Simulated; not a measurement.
TePb2S: equation of state with LDA

The system is TePb2S.

```
CELL_PARAMETERS angstrom
2.22198 1.28286 7.25989
-2.22198 1.28286 7.25989
0.00000 -2.56572 7.25989
ATOMIC_POSITIONS crystal
Pb 0.25829 0.25829 0.25829
Pb 0.74171 0.74171 0.74171
Te 0.50000 0.50000 0.50000
S 0.00000 0.00000 0.00000
```

The cell comes from a database or a generator and needn't be the stable form of this composition.

* Program: an electronic-structure code
* Task: equation of state
* Functional: LDA
* Potentials or basis: built-in PAW
* Cutoff: 420 eV
* Density cutoff: 1680 eV
* k mesh: 7 × 7 × 7
* Occupations: fermi-dirac, width 0.05 eV
* Spin: no spin polarisation

```json
{"Equilibrium volume": "28.47 Å³/atom (rough: see the caveat)", "Bulk modulus at fixed shape and positions": "56 GPa (rough)"}
```

Energy against volume, from the lowest point:
```csv
volume (Å³/atom),energy (meV/atom)
29.179,0.00
29.800,7.04
30.420,17.78
31.041,31.78
31.662,48.68
32.283,68.16
32.904,89.92
```

All runs of the series together: 30 s on 2 threads of AMD EPYC 7R13 Processor (Zen 3) (shared host).

Caveat: the minimum lies near or beyond the end of the volumes run; the cell was scaled at fixed shape and fractional positions, which overstates the stiffness of a crystal with free parameters, most of all of layers and chains. The run has no spin-orbit coupling, so splittings on Pb, Te are missing.
